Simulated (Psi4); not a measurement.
# SF6 (sulfur hexafluoride): HF/jun-cc-pVTZ (density fitting, sweep point 8)

What is the vertical ionisation energy of SF6 (sulfur hexafluoride) at HF/jun-cc-pVTZ (density fitting, sweep point 8)? 

The results are computed with Psi4 1.11.

**Experimental background.**

The fluorine K-edge absorption of SF₆ gas was measured by photoion yield, with the photon energy calibrated against the Kγ line of helium-like oxygen. The first resonance, a₁g, lies at 688.448 ± 0.06 eV [1]. Earlier measurements tabulated with it fall within about 0.6 eV on either side [1]. Further peaks follow at 692.082, 694.217 and 696.296 eV, each ± 0.06 eV [1], and a t₂g resonance at 699.446 eV [3]. The middle three are blends, so each maximum is better compared with a simulated band than with a single transition. The accompanying TDDFT spectrum was shifted to match the first resonance [3], and therefore does not test its absolute energy.

For F 1s ionisation, an earlier XPS value of 694.6 eV is quoted beside an edge energy about 2.4 eV higher from the calibrated work [1]. The XPS value is the closer to the usual figure of about 695 eV. If it holds, the 696.296 eV peak lies above the threshold.

Hard X-ray photoelectron spectra of the gas show states with two 1s holes and one electron promoted to an empty valence orbital. Relative to the neutral ground state, the fluorine peaks lie near 1478.5 and 1485.0 eV, and the sulphur peak near 5168.5 eV with a shoulder near 5171.0 eV, all ± 0.7 eV [4]. Relativity raises the sulphur energies appreciably, so a calculation must include it.

Potassium-ion energy loss in K + SF₆ collisions gives vertical electron affinities of −2.77 ± 0.14 and −6.33 ± 0.10 eV from fitted peaks [2]. The second is related to a dissociative attachment resonance near 5.4 eV that yields F⁻, a mismatch of 0.9 eV being considered acceptable [2].

A weak feature at lower energy loss gives 0.95 ± 0.11 eV, attributed to intact SF₆⁻ and found to agree with earlier adiabatic affinities [2]. Its reading as a vertical affinity is doubtful, because the S–F bonds lengthen markedly on attachment. An earlier adiabatic value of 0.32 ± 0.15 eV at 0 K, also quoted there [2], is far below the usual value of about 1.0 eV.

Sources

[1] "A new benchmark of soft X-ray transition energies of Ne, CO2, and SF6: paving a pathway towards ppm accuracy" (2022, doi:10.1140/epjd/s10053-022-00355-0)
[2] "SF6 Negative Ion Formation in Charge Transfer Experiments" (2024, doi:10.3390/molecules29174118)
[3] "A new benchmark of soft X-ray transition energies of Ne, CO$_2$, and SF$_6$: paving a pathway towards ppm accuracy" (2022, arXiv:2203.03725)
[4] "Cationic double K-hole pre-edge states of CS2 and SF6" (2017, doi:10.1038/s41598-017-13607-6)

This is context; the session makes no direct comparison.

## Step 1: The molecule

The species is SF6 (7 atoms), meant as a singlet with charge 0. SMILES: `FS(F)(F)(F)(F)F`. The coordinates come from a PBE0-D4/def2-TZVP relaxation.

Bond lengths: F1–S2 1.565 Å, S2–F3 1.565 Å, S2–F4 1.565 Å, S2–F5 1.565 Å, S2–F6 1.565 Å, S2–F7 1.565 Å. Some angles: F1–S2–F3 90.0°, F1–S2–F4 90.0°, F1–S2–F5 180.0°, F1–S2–F6 90.0°, F1–S2–F7 90.0°, F3–S2–F4 180.0°, F3–S2–F5 90.0°, F3–S2–F6 90.0°, F3–S2–F7 90.0°, F4–S2–F5 90.0°.

## Step 2: The energy at HF/jun-cc-pVTZ (density fitting, sweep point 8)

Input file f6s.py:

```python
import psi4

psi4.set_memory('1600 MB')
psi4.set_num_threads(1)
psi4.core.set_output_file('output.dat', False)

m = psi4.geometry("""
F     -0.566040    -1.308390     0.646140
S      0.000000     0.000000     0.000000
F      1.164640     0.012530     1.045590
F     -1.164600    -0.012550    -1.045640
F      0.565990     1.308430    -0.646120
F     -0.879260     0.858880     0.969040
F      0.879260    -0.858900    -0.969010
symmetry c1
""")

options = {'puream': True, 'scf_type': 'df'}
psi4.set_options(options)

e_tot = psi4.energy("scf/jun-cc-pVTZ")
print(f'total energy {e_tot:.8f} hartree = {e_tot * 27.211386:.5f} eV')
```

On the command line:

```
python f6s.py
```

output.dat:

```text
[...]
  Running in c1 symmetry.
[...]
  Nuclear repulsion =  565.564093798421709
[...]
  Multiplicity = 1
[...]
  Nalpha       = 35
  Nbeta        = 35
[...]
    Number of basis functions: 277
[...]
   @DF-RHF iter   1:  -994.02580544835666    6.42757e-01   3.26705e-03 ADIIS/DIIS
[...]
   @DF-RHF iter   7:  -994.30572451732257   -1.47858e-07   2.56984e-07 DIIS
[...]
    Orbital Energies [Eh]
    ---------------------
    Doubly Occupied:
       1A    -92.458330     2A    -26.381421     3A    -26.381420
       4A    -26.381397     5A    -26.381396     6A    -26.381396
       7A    -26.381350     8A     -9.388799     9A     -7.077382
      10A     -7.077382    11A     -7.077382    12A     -1.834615
      13A     -1.707335    14A     -1.707334    15A     -1.707332
      16A     -1.653523    17A     -1.653522    18A     -1.093839
      19A     -0.918579    20A     -0.918579    21A     -0.918578
      22A     -0.827423    23A     -0.827422    24A     -0.827422
      25A     -0.733360    26A     -0.733359    27A     -0.725991
      28A     -0.725990    29A     -0.725989    30A     -0.713671
      31A     -0.713671    32A     -0.713670    33A     -0.676470
      34A     -0.676469    35A     -0.676469
[...]
  @DF-RHF Final Energy:  -994.30572451732257
   => Energetics <=
    Nuclear Repulsion Energy =            565.5640937984217089
    One-Electron Energy =               -2508.1831936350977230
    Two-Electron Energy =                 948.3133753193534403
    Total Energy =                       -994.3057245173225738
[...]
 Multipole Moments:
 ------------------------------------------------------------------------------------
     Multipole            Electronic (a.u.)      Nuclear  (a.u.)        Total (a.u.)
 ------------------------------------------------------------------------------------
 L = 1.  Multiply by 2.5417464519 to convert [e a0] to [Debye]
 Dipole X            :          0.0000100            0.0000021            0.0000121
 Dipole Y            :         -0.0000090            0.0000000           -0.0000090
 Dipole Z            :          0.0000007            0.0000000            0.0000007
 Magnitude           :                                                    0.0000151
[...]
```

Standard output:

```text
total energy -994.30572452 hartree = -27056.43687 eV
```

Wall time 11 s (1 thread of AMD EPYC 7B13 (Zen 3), shared host); peak memory 0.83 GiB.

## Step 3: The doublet cation

Input file run.py:

```python
import psi4

psi4.set_memory(1600000000)
psi4.set_num_threads(1)
psi4.core.set_output_file('psi4.out', False)

molecule = psi4.geometry("""
1 2
F     -0.566040    -1.308390     0.646140
S      0.000000     0.000000     0.000000
F      1.164640     0.012530     1.045590
F     -1.164600    -0.012550    -1.045640
F      0.565990     1.308430    -0.646120
F     -0.879260     0.858880     0.969040
F      0.879260    -0.858900    -0.969010
units angstrom
symmetry c1
""")

psi4.set_options({
    'basis': 'jun-cc-pVTZ',
    'reference': 'uhf',
    'puream': True,
    'scf_type': 'df',
    'maxiter': 100,
})

e_tot = psi4.energy("hf", molecule=molecule)
print('E =', round(e_tot, 9))
```

On the command line:

```
python run.py
```

psi4.out:

```text
[...]
  Running in c1 symmetry.
[...]
  Nuclear repulsion =  565.564093798421709
[...]
  Multiplicity = 2
[...]
  Nalpha       = 35
  Nbeta        = 34
[...]
    Number of basis functions: 277
[...]
   @DF-UHF iter   1:  -993.35497254473785    1.31359e+00   3.32297e-03 ADIIS/DIIS
[...]
   @DF-UHF iter  15:  -993.68348267526085   -7.57184e-07   5.99539e-07 DIIS
[...]
   @S^2 Observed:                7.860111638E-01
[...]
    Orbital Energies [Eh]
    ---------------------
    Alpha Occupied:
       1A    -92.736718     2A    -26.724355     3A    -26.724347
       4A    -26.724258     5A    -26.724251     6A    -26.631443
       7A    -26.631442     8A     -9.666710     9A     -7.355734
      10A     -7.355732    11A     -7.354096    12A     -2.134209
      13A     -2.033276    14A     -2.033197    15A     -1.983830
      16A     -1.950989    17A     -1.919092    18A     -1.377627
      19A     -1.222599    20A     -1.222568    21A     -1.178989
      22A     -1.167162    23A     -1.110042    24A     -1.109994
      25A     -1.065642    26A     -1.065572    27A     -1.049408
      28A     -1.041456    29A     -1.034714    30A     -1.000503
      31A     -0.990279    32A     -0.967773    33A     -0.967765
      34A     -0.947905    35A     -0.947884
[...]
  @DF-UHF Final Energy:  -993.68348267526085
   => Energetics <=
    Nuclear Repulsion Energy =            565.5640937984217089
    One-Electron Energy =               -2488.2789040468142048
    Two-Electron Energy =                 929.0313275731316480
    Total Energy =                       -993.6834826752608478
  UHF NO Occupations:
  HONO-2 :   33  A 1.9945174
  HONO-1 :   34  A 1.9942061
  HONO-0 :   35  A 1.0000000
  LUNO+0 :   36  A 0.0057939
  LUNO+1 :   37  A 0.0054826
[...]
 Multipole Moments:
 ------------------------------------------------------------------------------------
     Multipole            Electronic (a.u.)      Nuclear  (a.u.)        Total (a.u.)
 ------------------------------------------------------------------------------------
 L = 1.  Multiply by 2.5417464519 to convert [e a0] to [Debye]
 Dipole X            :         -0.0000569            0.0000021           -0.0000548
 Dipole Y            :          0.0000504            0.0000000            0.0000504
 Dipole Z            :          0.0000729            0.0000000            0.0000729
 Magnitude           :                                                    0.0001042
[...]
```

Standard output:

```text
E = -993.683482675
```

Run time: 21 s. Hardware: 1 thread of AMD EPYC 7B13 (Zen 3), shared host; peak memory 0.83 GiB.

## Step 4: Outcome

At HF/jun-cc-pVTZ (density fitting, sweep point 8):

| quantity | value |
| --- | --- |
| singlet SF6: total energy | -994.30572 Eh |
| singlet SF6: dipole moment | 0.00 D |
| singlet SF6: HOMO energy | -18.41 eV |
| singlet SF6: LUMO energy | 1.90 eV |
| singlet SF6: HOMO–LUMO gap | 20.31 eV |
| doublet cation: total energy | -993.68348 Eh |
| doublet cation: HOMO energy (highest over α and β) | -23.03 eV |
| doublet cation: LUMO energy (lowest over α and β) | -15.48 eV |
| doublet cation: ⟨S²⟩ | 0.786 |
| vertical ionisation energy (to the doublet cation) | 16.932 eV |

Removing an electron at fixed nuclei costs 16.93 eV (1634 kJ/mol). −ε(HOMO) before ionisation, 18.41 eV, is 1.48 eV above this ionisation energy.
